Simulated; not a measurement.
# C2H12Ga2OSiSn: a spread of methods and bases, part 2 of 2

Gaussian basis; the settings change from run to run. Earlier steps stand in the parts before.

### 7 wPBEh/def2-TZVPP

Options: atoms shaken by 0.08 Å.

File in.yaml:

```yaml
crystal:
  periodic: [false, false, false]
  atoms:
    - {symbol: C, position_ang: [-1.574534, -1.089347, 0.453941]}
    - {symbol: O, position_ang: [-0.460325, -0.780895, 1.026110]}
    - {symbol: C, position_ang: [0.722115, -1.390696, 0.526786]}
    - {symbol: Sn, position_ang: [1.161664, -0.939493, -1.655950]}
    - {symbol: Si, position_ang: [0.224573, 1.463498, -1.927381]}
    - {symbol: Ga, position_ang: [0.502768, 2.609301, 0.277272]}
    - {symbol: Ga, position_ang: [-0.238661, 1.161968, 2.178244]}
    - {symbol: H, position_ang: [-1.751907, -0.658156, -0.569526]}
    - {symbol: H, position_ang: [-2.317631, -0.568103, 0.978412]}
    - {symbol: H, position_ang: [-1.683224, -2.071322, 0.570661]}
    - {symbol: H, position_ang: [1.521362, -1.261685, 1.150556]}
    - {symbol: H, position_ang: [0.337935, -2.641793, 0.596671]}
    - {symbol: H, position_ang: [2.911626, -0.918974, -1.492362]}
    - {symbol: H, position_ang: [0.418487, -2.084110, -2.625251]}
    - {symbol: H, position_ang: [0.858999, 2.058368, -3.197501]}
    - {symbol: H, position_ang: [-1.355501, 1.312557, -2.360931]}
    - {symbol: H, position_ang: [0.931790, 4.089109, 0.274961]}
    - {symbol: H, position_ang: [-1.462104, 1.245575, 2.903650]}
    - {symbol: H, position_ang: [1.264714, 0.518164, 2.990694]}
basis:
  gaussian: {orbitals: def2-TZVPP}
hamiltonian: {xc: {name: wPBEh}}
output: {forces: true}
```

On the command line:

```
> dft run in.yaml --threads 4 --pin off --events-out ev --progress --plain --max-ram 66560MiB --backend cuda --devices 0, --max-vram 37GiB
```

Standard output:

```text
Functional definition: wPBEh
  name "wPBEh"
  cite "Heyd, Scuseria & Ernzerhof, J. Chem. Phys. 118, 8207 (2003) doi:10.1063/1.1564060"
  cite "Krukau, Vydrov, Izmaylov & Scuseria, J. Chem. Phys. 125, 224106 (2006) doi:10.1063/1.2404663"
  cite "Heyd & Scuseria, J. Chem. Phys. 120, 7274 (2004) doi:10.1063/1.1668634"
  cite "Ernzerhof & Perdew, J. Chem. Phys. 109, 3313 (1998) doi:10.1063/1.476928"
  cite "Perdew, Burke & Ernzerhof, Phys. Rev. Lett. 77, 3865 (1996) doi:10.1103/PhysRevLett.77.3865"
  parent pbe
  parameter a = 0.25
  parameter omega = 0.11/bohr
  exchange = wpbe_x - a*pbe_x_sr(omega) + a*exact_x_sr(omega)
  correlation = pbe_c
2797 factors; their error is unknown
192 factors; integrals over basis functions are off by at most 3.5e-7 eV
mean field evaluation 1: about -122750.8450 eV, gradient 6.5e1 eV
mean field evaluation 2: about -122737.5886 eV, gradient 1.0e2 eV
mean field evaluation 4: about -122759.0481 eV, gradient 6.0e0 eV
mean field evaluation 8: about -122759.0986 eV, gradient 5.1e-1 eV
mean field evaluation 16: about -122759.5549 eV, gradient 8.5e-4 eV
mean field -122759.55489619 eV, -4511.3304330199 hartree, gradient 3.9e-5 eV, S^2 0.000000; 0 other end points of the search recorded, 0 dependent functions left out
the calculation of the forces begins
reference -122759.55496549 eV, -4511.3304355667 hartree; 65, 65 occupied and 384, 384 virtual orbitals, 2797 factors
Total energy: -122759.55496549 eV, -4511.3304355667 hartree
Atom 0 at    -1.574534    -1.089347     0.453941 Å, force    -3.187066     2.979315    -2.930502 eV/Å
Atom 1 at    -0.460325    -0.780895     1.026110 Å, force     5.590462     3.024661     2.747819 eV/Å
Atom 2 at     0.722115    -1.390696     0.526786 Å, force    -4.079975    -4.633262    -2.506675 eV/Å
Atom 3 at     1.161664    -0.939493    -1.655950 Å, force     0.434103     0.803827     1.420793 eV/Å
Atom 4 at     0.224573     1.463498    -1.927381 Å, force    -1.044900     0.272465    -0.989569 eV/Å
Atom 5 at     0.502768     2.609301     0.277272 Å, force    -0.783245    -0.760316    -0.188377 eV/Å
Atom 6 at    -0.238661     1.161968     2.178244 Å, force     4.325205    -0.780372    -0.873843 eV/Å
Atom 7 at    -1.751907    -0.658156    -0.569526 Å, force     0.650554    -0.882015     0.134402 eV/Å
Atom 8 at    -2.317631    -0.568103     0.978412 Å, force    -1.540695     0.408643     1.072954 eV/Å
Atom 9 at    -1.683224    -2.071322     0.570661 Å, force    -1.232841    -4.441616    -0.392538 eV/Å
Atom 10 at     1.521362    -1.261685     1.150556 Å, force     1.841429     0.595386     1.769924 eV/Å
Atom 11 at     0.337935    -2.641793     0.596671 Å, force     1.699176     3.178868    -0.313936 eV/Å
Atom 12 at     2.911626    -0.918974    -1.492362 Å, force    -0.535399    -0.182559    -0.400511 eV/Å
Atom 13 at     0.418487    -2.084110    -2.625251 Å, force     0.047778    -0.463341    -0.281151 eV/Å
Atom 14 at     0.858999     2.058368    -3.197501 Å, force    -0.241838    -0.233989     0.607222 eV/Å
Atom 15 at    -1.355501     1.312557    -2.360931 Å, force     1.698520     0.103537     0.631320 eV/Å
Atom 16 at     0.931790     4.089109     0.274961 Å, force     0.302224     0.435213    -0.039477 eV/Å
Atom 17 at    -1.462104     1.245575     2.903650 Å, force    -2.332367    -0.052369     1.285348 eV/Å
Atom 18 at     1.264714     0.518164     2.990694 Å, force    -1.611126     0.627923    -0.753203 eV/Å
Dipole moment:    -0.217629    -0.350536    -0.193667 e Å
```

It took 7.5 s on 1 × H100 (card shared with other runs) with 4 threads of AMD EPYC 7R13, shared host; peak host memory 1.2 GiB.

Largest force 6.925 eV/Å, dipole 2.19 D.

### 8 RPBE/def2-mTZVP

Options: D3(BJ) dispersion.

File in.yaml:

```yaml
crystal:
  periodic: [false, false, false]
  atoms:
    - {symbol: C, position_ang: [-1.650220, -1.020673, 0.513536]}
    - {symbol: O, position_ang: [-0.402220, -0.750234, 1.119245]}
    - {symbol: C, position_ang: [0.699375, -1.441659, 0.524006]}
    - {symbol: Sn, position_ang: [1.140160, -0.892746, -1.563976]}
    - {symbol: Si, position_ang: [0.215239, 1.468020, -1.968818]}
    - {symbol: Ga, position_ang: [0.416074, 2.573564, 0.191228]}
    - {symbol: Ga, position_ang: [-0.080373, 1.108857, 2.121767]}
    - {symbol: H, position_ang: [-1.670129, -0.656181, -0.520457]}
    - {symbol: H, position_ang: [-2.411512, -0.505868, 1.096964]}
    - {symbol: H, position_ang: [-1.840687, -2.097626, 0.522528]}
    - {symbol: H, position_ang: [1.566192, -1.201159, 1.139276]}
    - {symbol: H, position_ang: [0.513279, -2.517350, 0.602359]}
    - {symbol: H, position_ang: [2.845434, -1.008198, -1.667068]}
    - {symbol: H, position_ang: [0.484035, -2.125163, -2.559260]}
    - {symbol: H, position_ang: [0.828474, 2.020446, -3.211061]}
    - {symbol: H, position_ang: [-1.228579, 1.213150, -2.272705]}
    - {symbol: H, position_ang: [0.927877, 4.068829, 0.164558]}
    - {symbol: H, position_ang: [-1.506247, 1.161631, 2.798513]}
    - {symbol: H, position_ang: [1.153828, 0.602371, 2.969375]}
basis:
  gaussian: {orbitals: def2-mTZVP}
hamiltonian: {xc: {name: RPBE}, dispersion: d3bj}
output: {forces: true}
```

On the command line:

```
> dft run in.yaml --threads 4 --pin off --events-out ev --progress --plain --max-ram 66560MiB --backend cpu
```

Standard output:

```text
Functional definition: RPBE
  name "RPBE"
  cite "Hammer, Hansen & Nørskov, Phys. Rev. B 59, 7413 (1999) doi:10.1103/PhysRevB.59.7413"
  cite "Perdew, Burke & Ernzerhof, Phys. Rev. Lett. 77, 3865 (1996) doi:10.1103/PhysRevLett.77.3865"
  parameter kappa = 0.804
  parameter beta = 0.06672455060314922
  exchange = rpbe_x(kappa = kappa, mu = beta*pi^2/3)
  correlation = pbe_c(beta = beta)
2389 factors; their error is unknown
mean field evaluation 1: about -122767.4344 eV, gradient 7.6e1 eV
mean field evaluation 2: about -122692.8598 eV, gradient 1.7e2 eV
mean field evaluation 4: about -122778.2633 eV, gradient 9.4e0 eV
mean field evaluation 8: about -122778.5864 eV, gradient 5.0e-1 eV
mean field evaluation 16: about -122778.5018 eV, gradient 7.0e-3 eV
mean field -122778.50181033 eV, -4512.0267192721 hartree, gradient 6.1e-5 eV, S^2 0.000000; 0 other end points of the search recorded, 0 dependent functions left out
the calculation of the forces begins
reference -122778.50188232 eV, -4512.0267219178 hartree; 65, 65 occupied and 163, 163 virtual orbitals, 2389 factors
Total energy: -122781.87194695 eV, -4512.1505695085 hartree
Atom 0 at    -1.650220    -1.020673     0.513536 Å, force    -0.381305    -0.043668    -0.251124 eV/Å
Atom 1 at    -0.402220    -0.750234     1.119245 Å, force     0.141256     0.279382     0.565543 eV/Å
Atom 2 at     0.699375    -1.441659     0.524006 Å, force     0.319782    -0.155881    -0.170146 eV/Å
Atom 3 at     1.140160    -0.892746    -1.563976 Å, force    -0.268797     0.423245     0.120722 eV/Å
Atom 4 at     0.215239     1.468020    -1.968818 Å, force     0.153645    -0.081241     0.276656 eV/Å
Atom 5 at     0.416074     2.573564     0.191228 Å, force    -0.092077    -0.334226     0.011097 eV/Å
Atom 6 at    -0.080373     1.108857     2.121767 Å, force     0.063574     0.194011    -0.244435 eV/Å
Atom 7 at    -1.670129    -0.656181    -0.520457 Å, force     0.016904     0.070309    -0.231783 eV/Å
Atom 8 at    -2.411512    -0.505868     1.096964 Å, force    -0.156148     0.119407     0.125317 eV/Å
Atom 9 at    -1.840687    -2.097626     0.522528 Å, force    -0.059151    -0.260544    -0.014814 eV/Å
Atom 10 at     1.566192    -1.201159     1.139276 Å, force     0.155858     0.065029     0.102229 eV/Å
Atom 11 at     0.513279    -2.517350     0.602359 Å, force    -0.031426    -0.231874    -0.016433 eV/Å
Atom 12 at     2.845434    -1.008198    -1.667068 Å, force     0.300313    -0.020268    -0.024421 eV/Å
Atom 13 at     0.484035    -2.125163    -2.559260 Å, force    -0.110617    -0.222700    -0.186336 eV/Å
Atom 14 at     0.828474     2.020446    -3.211061 Å, force     0.085878     0.077917    -0.216006 eV/Å
Atom 15 at    -1.228579     1.213150    -2.272705 Å, force    -0.204089    -0.049071    -0.048346 eV/Å
Atom 16 at     0.927877     4.068829     0.164558 Å, force     0.094932     0.250321    -0.016945 eV/Å
Atom 17 at    -1.506247     1.161631     2.798513 Å, force    -0.195796    -0.002115     0.099125 eV/Å
Atom 18 at     1.153828     0.602371     2.969375 Å, force     0.167263    -0.078031     0.120100 eV/Å
Dipole moment:    -0.221303    -0.468265    -0.139919 e Å
```

Wall time 4.9 s (4 threads of AMD EPYC 7R13, shared host).

Largest force 0.646 eV/Å, dipole 2.58 D.

### 9 r2SCAN50/x2c-TZVPPall

This run has atoms shaken by 0.03 Å.

File in.yaml:

```yaml
crystal:
  periodic: [false, false, false]
  atoms:
    - {symbol: C, position_ang: [-1.669495, -1.040873, 0.532876]}
    - {symbol: O, position_ang: [-0.435849, -0.776242, 1.091702]}
    - {symbol: C, position_ang: [0.682146, -1.457769, 0.551484]}
    - {symbol: Sn, position_ang: [1.150751, -0.907720, -1.564631]}
    - {symbol: Si, position_ang: [0.231245, 1.487716, -1.993500]}
    - {symbol: Ga, position_ang: [0.414378, 2.585899, 0.207288]}
    - {symbol: Ga, position_ang: [-0.107387, 1.061800, 2.111120]}
    - {symbol: H, position_ang: [-1.699116, -0.675815, -0.488533]}
    - {symbol: H, position_ang: [-2.431983, -0.470731, 1.094288]}
    - {symbol: H, position_ang: [-1.828848, -2.145456, 0.546944]}
    - {symbol: H, position_ang: [1.638290, -1.232062, 1.121150]}
    - {symbol: H, position_ang: [0.519997, -2.478629, 0.550450]}
    - {symbol: H, position_ang: [2.854496, -1.050531, -1.639735]}
    - {symbol: H, position_ang: [0.462560, -2.163122, -2.578852]}
    - {symbol: H, position_ang: [0.791713, 2.056944, -3.176551]}
    - {symbol: H, position_ang: [-1.228956, 1.210212, -2.293763]}
    - {symbol: H, position_ang: [0.978511, 4.017121, 0.193952]}
    - {symbol: H, position_ang: [-1.519582, 1.141015, 2.772996]}
    - {symbol: H, position_ang: [1.135937, 0.596354, 2.978106]}
basis:
  gaussian: {orbitals: x2c-TZVPPall}
hamiltonian: {xc: {name: r2SCAN50}}
output: {forces: true}
```

On the command line:

```
> dft run in.yaml --threads 4 --pin off --events-out ev --progress --plain --max-ram 66560MiB --backend cuda --devices 0, --max-vram 37GiB
```

Standard output:

```text
Functional definition: r2SCAN50
  name "r2SCAN50"
  cite "Bursch, Neugebauer, Ehlert & Grimme, J. Chem. Phys. 156, 134105 (2022) doi:10.1063/5.0086040"
  cite "Furness, Kaplan, Ning, Perdew & Sun, J. Phys. Chem. Lett. 11, 8208 (2020) doi:10.1021/acs.jpclett.0c02405"
  cite "Furness, Kaplan, Ning, Perdew & Sun, J. Phys. Chem. Lett. 11, 9248 (2020) doi:10.1021/acs.jpclett.0c03077"
  parent r2scan
  parameter a = 0.5
  parameter k0 = 0.174
  parameter k1 = 0.065
  parameter a1 = 4.9479
  exchange = (1 - a)*r2scan_x(k0 = k0, k1 = k1, a1 = a1) + a*exact_x
  correlation = r2scan_c
3276 factors; their error is unknown
mean field evaluation 1: about -286064.9289 eV, gradient 4.0e1 eV
mean field evaluation 2: about -286065.4432 eV, gradient 4.0e1 eV
mean field evaluation 4: about -286068.3792 eV, gradient 2.2e0 eV
mean field evaluation 8: about -286068.3931 eV, gradient 1.4e-1 eV
mean field evaluation 16: about -286070.0507 eV, gradient 5.7e-3 eV
mean field -286070.05071156 eV, -10512.8804584050 hartree, gradient 7.2e-5 eV, S^2 0.000000; 0 other end points of the search recorded, 0 dependent functions left out
the calculation of the forces begins
reference -286070.05072299 eV, -10512.8804588252 hartree; 79, 79 occupied and 380, 380 virtual orbitals, 3276 factors
Total energy: -286070.05072299 eV, -10512.8804588252 hartree
Relativity: scalar
Atom 0 at    -1.669495    -1.040873     0.532876 Å, force    -0.760422    -0.653954    -0.213660 eV/Å
Atom 1 at    -0.435849    -0.776242     1.091702 Å, force     1.297779     0.544494     1.061228 eV/Å
Atom 2 at     0.682146    -1.457769     0.551484 Å, force     1.563454     2.209927    -0.662251 eV/Å
Atom 3 at     1.150751    -0.907720    -1.564631 Å, force    -0.339190    -0.164345    -0.042545 eV/Å
Atom 4 at     0.231245     1.487716    -1.993500 Å, force    -0.838426    -0.635160     1.163013 eV/Å
Atom 5 at     0.414378     2.585899     0.207288 Å, force    -0.106693    -0.733266    -0.115891 eV/Å
Atom 6 at    -0.107387     1.061800     2.111120 Å, force     0.251080     0.142549    -0.016147 eV/Å
Atom 7 at    -1.699116    -0.675815    -0.488533 Å, force    -0.015201    -0.157527    -0.194860 eV/Å
Atom 8 at    -2.431983    -0.470731     1.094288 Å, force     0.586062    -0.754898    -0.213735 eV/Å
Atom 9 at    -1.828848    -2.145456     0.546944 Å, force    -0.242371     1.100893     0.015329 eV/Å
Atom 10 at     1.638290    -1.232062     1.121150 Å, force    -1.842358    -0.133976    -0.435021 eV/Å
Atom 11 at     0.519997    -2.478629     0.550450 Å, force    -0.427491    -1.939942     0.304417 eV/Å
Atom 12 at     2.854496    -1.050531    -1.639735 Å, force    -0.155014    -0.004696    -0.017143 eV/Å
Atom 13 at     0.462560    -2.163122    -2.578852 Å, force     0.276031     0.475629     0.379460 eV/Å
Atom 14 at     0.791713     2.056944    -3.176551 Å, force     0.451831     0.351866    -0.853639 eV/Å
Atom 15 at    -1.228956     1.210212    -2.293763 Å, force     0.498874     0.096663     0.108337 eV/Å
Atom 16 at     0.978511     4.017121     0.193952 Å, force     0.051861     0.264667     0.018741 eV/Å
Atom 17 at    -1.519582     1.141015     2.772996 Å, force     0.073527    -0.058153    -0.044022 eV/Å
Atom 18 at     1.135937     0.596354     2.978106 Å, force    -0.323334     0.049231    -0.241611 eV/Å
Dipole moment:    -0.196155    -0.418627    -0.167873 e Å
```

Wall time 9.5 s (1 × H100 (card shared with other runs) with 4 threads of AMD EPYC 7R13, shared host); peak host memory 1.4 GiB.

Largest force 2.787 eV/Å, dipole 2.36 D.

### 10 PBE0/def2-SVP

Options: multiplicity 3, atoms shaken by 0.03 Å, D4 dispersion, the search for lower states set to full.

File in.yaml:

```yaml
crystal:
  periodic: [false, false, false]
  atoms:
    - {symbol: C, position_ang: [-1.637287, -1.020216, 0.460392]}
    - {symbol: O, position_ang: [-0.412989, -0.789340, 1.098307]}
    - {symbol: C, position_ang: [0.729426, -1.447943, 0.479149]}
    - {symbol: Sn, position_ang: [1.209216, -0.924484, -1.567022]}
    - {symbol: Si, position_ang: [0.302036, 1.405465, -1.979007]}
    - {symbol: Ga, position_ang: [0.388601, 2.578322, 0.190142]}
    - {symbol: Ga, position_ang: [-0.081446, 1.029088, 2.142120]}
    - {symbol: H, position_ang: [-1.687350, -0.649070, -0.549306]}
    - {symbol: H, position_ang: [-2.445742, -0.531770, 1.086258]}
    - {symbol: H, position_ang: [-1.819897, -2.130880, 0.566565]}
    - {symbol: H, position_ang: [1.594663, -1.204515, 1.167383]}
    - {symbol: H, position_ang: [0.534444, -2.546617, 0.583484]}
    - {symbol: H, position_ang: [2.826996, -1.000368, -1.613757]}
    - {symbol: H, position_ang: [0.470163, -2.064121, -2.561912]}
    - {symbol: H, position_ang: [0.805166, 2.014862, -3.189201]}
    - {symbol: H, position_ang: [-1.271953, 1.203404, -2.263721]}
    - {symbol: H, position_ang: [0.931942, 4.067391, 0.143393]}
    - {symbol: H, position_ang: [-1.484937, 1.172788, 2.800166]}
    - {symbol: H, position_ang: [1.133971, 0.641828, 2.937263]}
basis:
  gaussian: {orbitals: def2-SVP}
magnetization: {spin_polarized: true, initial_magnetization: 2}
hamiltonian: {xc: {name: PBE0}, dispersion: d4}
scf: {lower_state_search: full}
```

On the command line:

```
> dft run in.yaml --threads 4 --pin off --events-out ev --progress --plain --max-ram 66560MiB --backend cpu
```

Standard output:

```text
Functional definition: PBE0
  name "PBE0"
  cite "Adamo & Barone, J. Chem. Phys. 110, 6158 (1999) doi:10.1063/1.478522"
  cite "Perdew, Burke & Ernzerhof, Phys. Rev. Lett. 77, 3865 (1996) doi:10.1103/PhysRevLett.77.3865"
  parent pbe
  parameter a = 0.25
  parameter kappa = 0.804
  parameter beta = 0.06672455060314922
  exchange = (1 - a)*pbe_x(kappa = kappa, mu = beta*pi^2/3) + a*exact_x
  correlation = pbe_c(beta = beta)
2195 factors; integrals over basis functions are off by at most 1.3e-3 eV
mean field evaluation 1: about -122732.9360 eV, gradient 3.1e1 eV
mean field evaluation 2: about -122733.0681 eV, gradient 3.1e1 eV
mean field evaluation 4: about -122736.9035 eV, gradient 7.4e0 eV
mean field evaluation 8: about -122737.1351 eV, gradient 6.1e-1 eV
mean field evaluation 16: about -122737.1389 eV, gradient 8.6e-3 eV
mean field evaluation 32: about -122737.1389 eV, gradient 1.5e-5 eV
mean field evaluation 64: about -122737.1388 eV, gradient 3.3e-2 eV
mean field evaluation 96: about -122737.1389 eV, gradient 7.5e-3 eV
mean field evaluation 128: about -122737.1389 eV, gradient 1.2e-2 eV
mean field evaluation 160: about -122737.1389 eV, gradient 3.4e-3 eV
mean field -122737.13885625 eV, -4510.5066587466 hartree, gradient 1.5e-5 eV, S^2 2.006285; 6 other end points of the search recorded, 0 dependent functions left out
reference -122737.13890189 eV, -4510.5066604237 hartree; 66, 64 occupied and 144, 146 virtual orbitals, 2195 factors
Total energy: -122737.73687013 eV, -4510.5286353512 hartree
```

It took 50 s on 4 threads of AMD EPYC 7R13, shared host; peak memory 1.6 GiB.

⟨S²⟩ 2.006.

### 11 The runs in one table

```
                level  charge  multiplicity              geometry  functions  energy (eV)   time
     r2SCAN/def2-SVPD       0             1               relaxed        291  -122761.068  4.2 s
       PBE0/def2-SVPD       0             1                shaken        291  -122739.894    6 s
   HSE06/x2c-TZVPPall       0             1               relaxed        459  -286049.180   25 s
     B3LYP5/def2-TZVP       0             1               relaxed        348  -122774.904  3.8 s
          PBE0/STO-3G       0             1  shaken, point charge         99  -277873.562   28 s
     wPBEh/def2-TZVPP       0             1                shaken        449  -122759.555  7.5 s
      RPBE/def2-mTZVP       0             1               relaxed        228  -122781.872  4.9 s
r2SCAN50/x2c-TZVPPall       0             1                shaken        459  -286070.051  9.5 s
        PBE0/def2-SVP       0             3                shaken        210  -122737.737   50 s
```

### 12 What came out

What follows sums up all 2 parts.

```
                                         quantity                    value
                                             runs                        9
                                         quickest  B3LYP5/def2-TZVP, 3.8 s
                                          slowest      PBE0/def2-SVP, 50 s
spread of total energies, same state and geometry              163288.1 eV
                  dipole, same state and geometry           2.53 to 2.58 D
```

Run time spans a factor of 13, from B3LYP5/def2-TZVP to PBE0/def2-SVP. The jobs differ in tasks and options as well as level. Total energies at one charge and spin differ by 163288 eV between levels, so only differences within one level mean anything. At the PBE0-D4/def2-TZVP geometry and in the same state, runs without warnings or point charges leave forces up to 0.65 eV/Å (RPBE/def2-mTZVP), against 6.9 eV/Å where the atoms were moved.
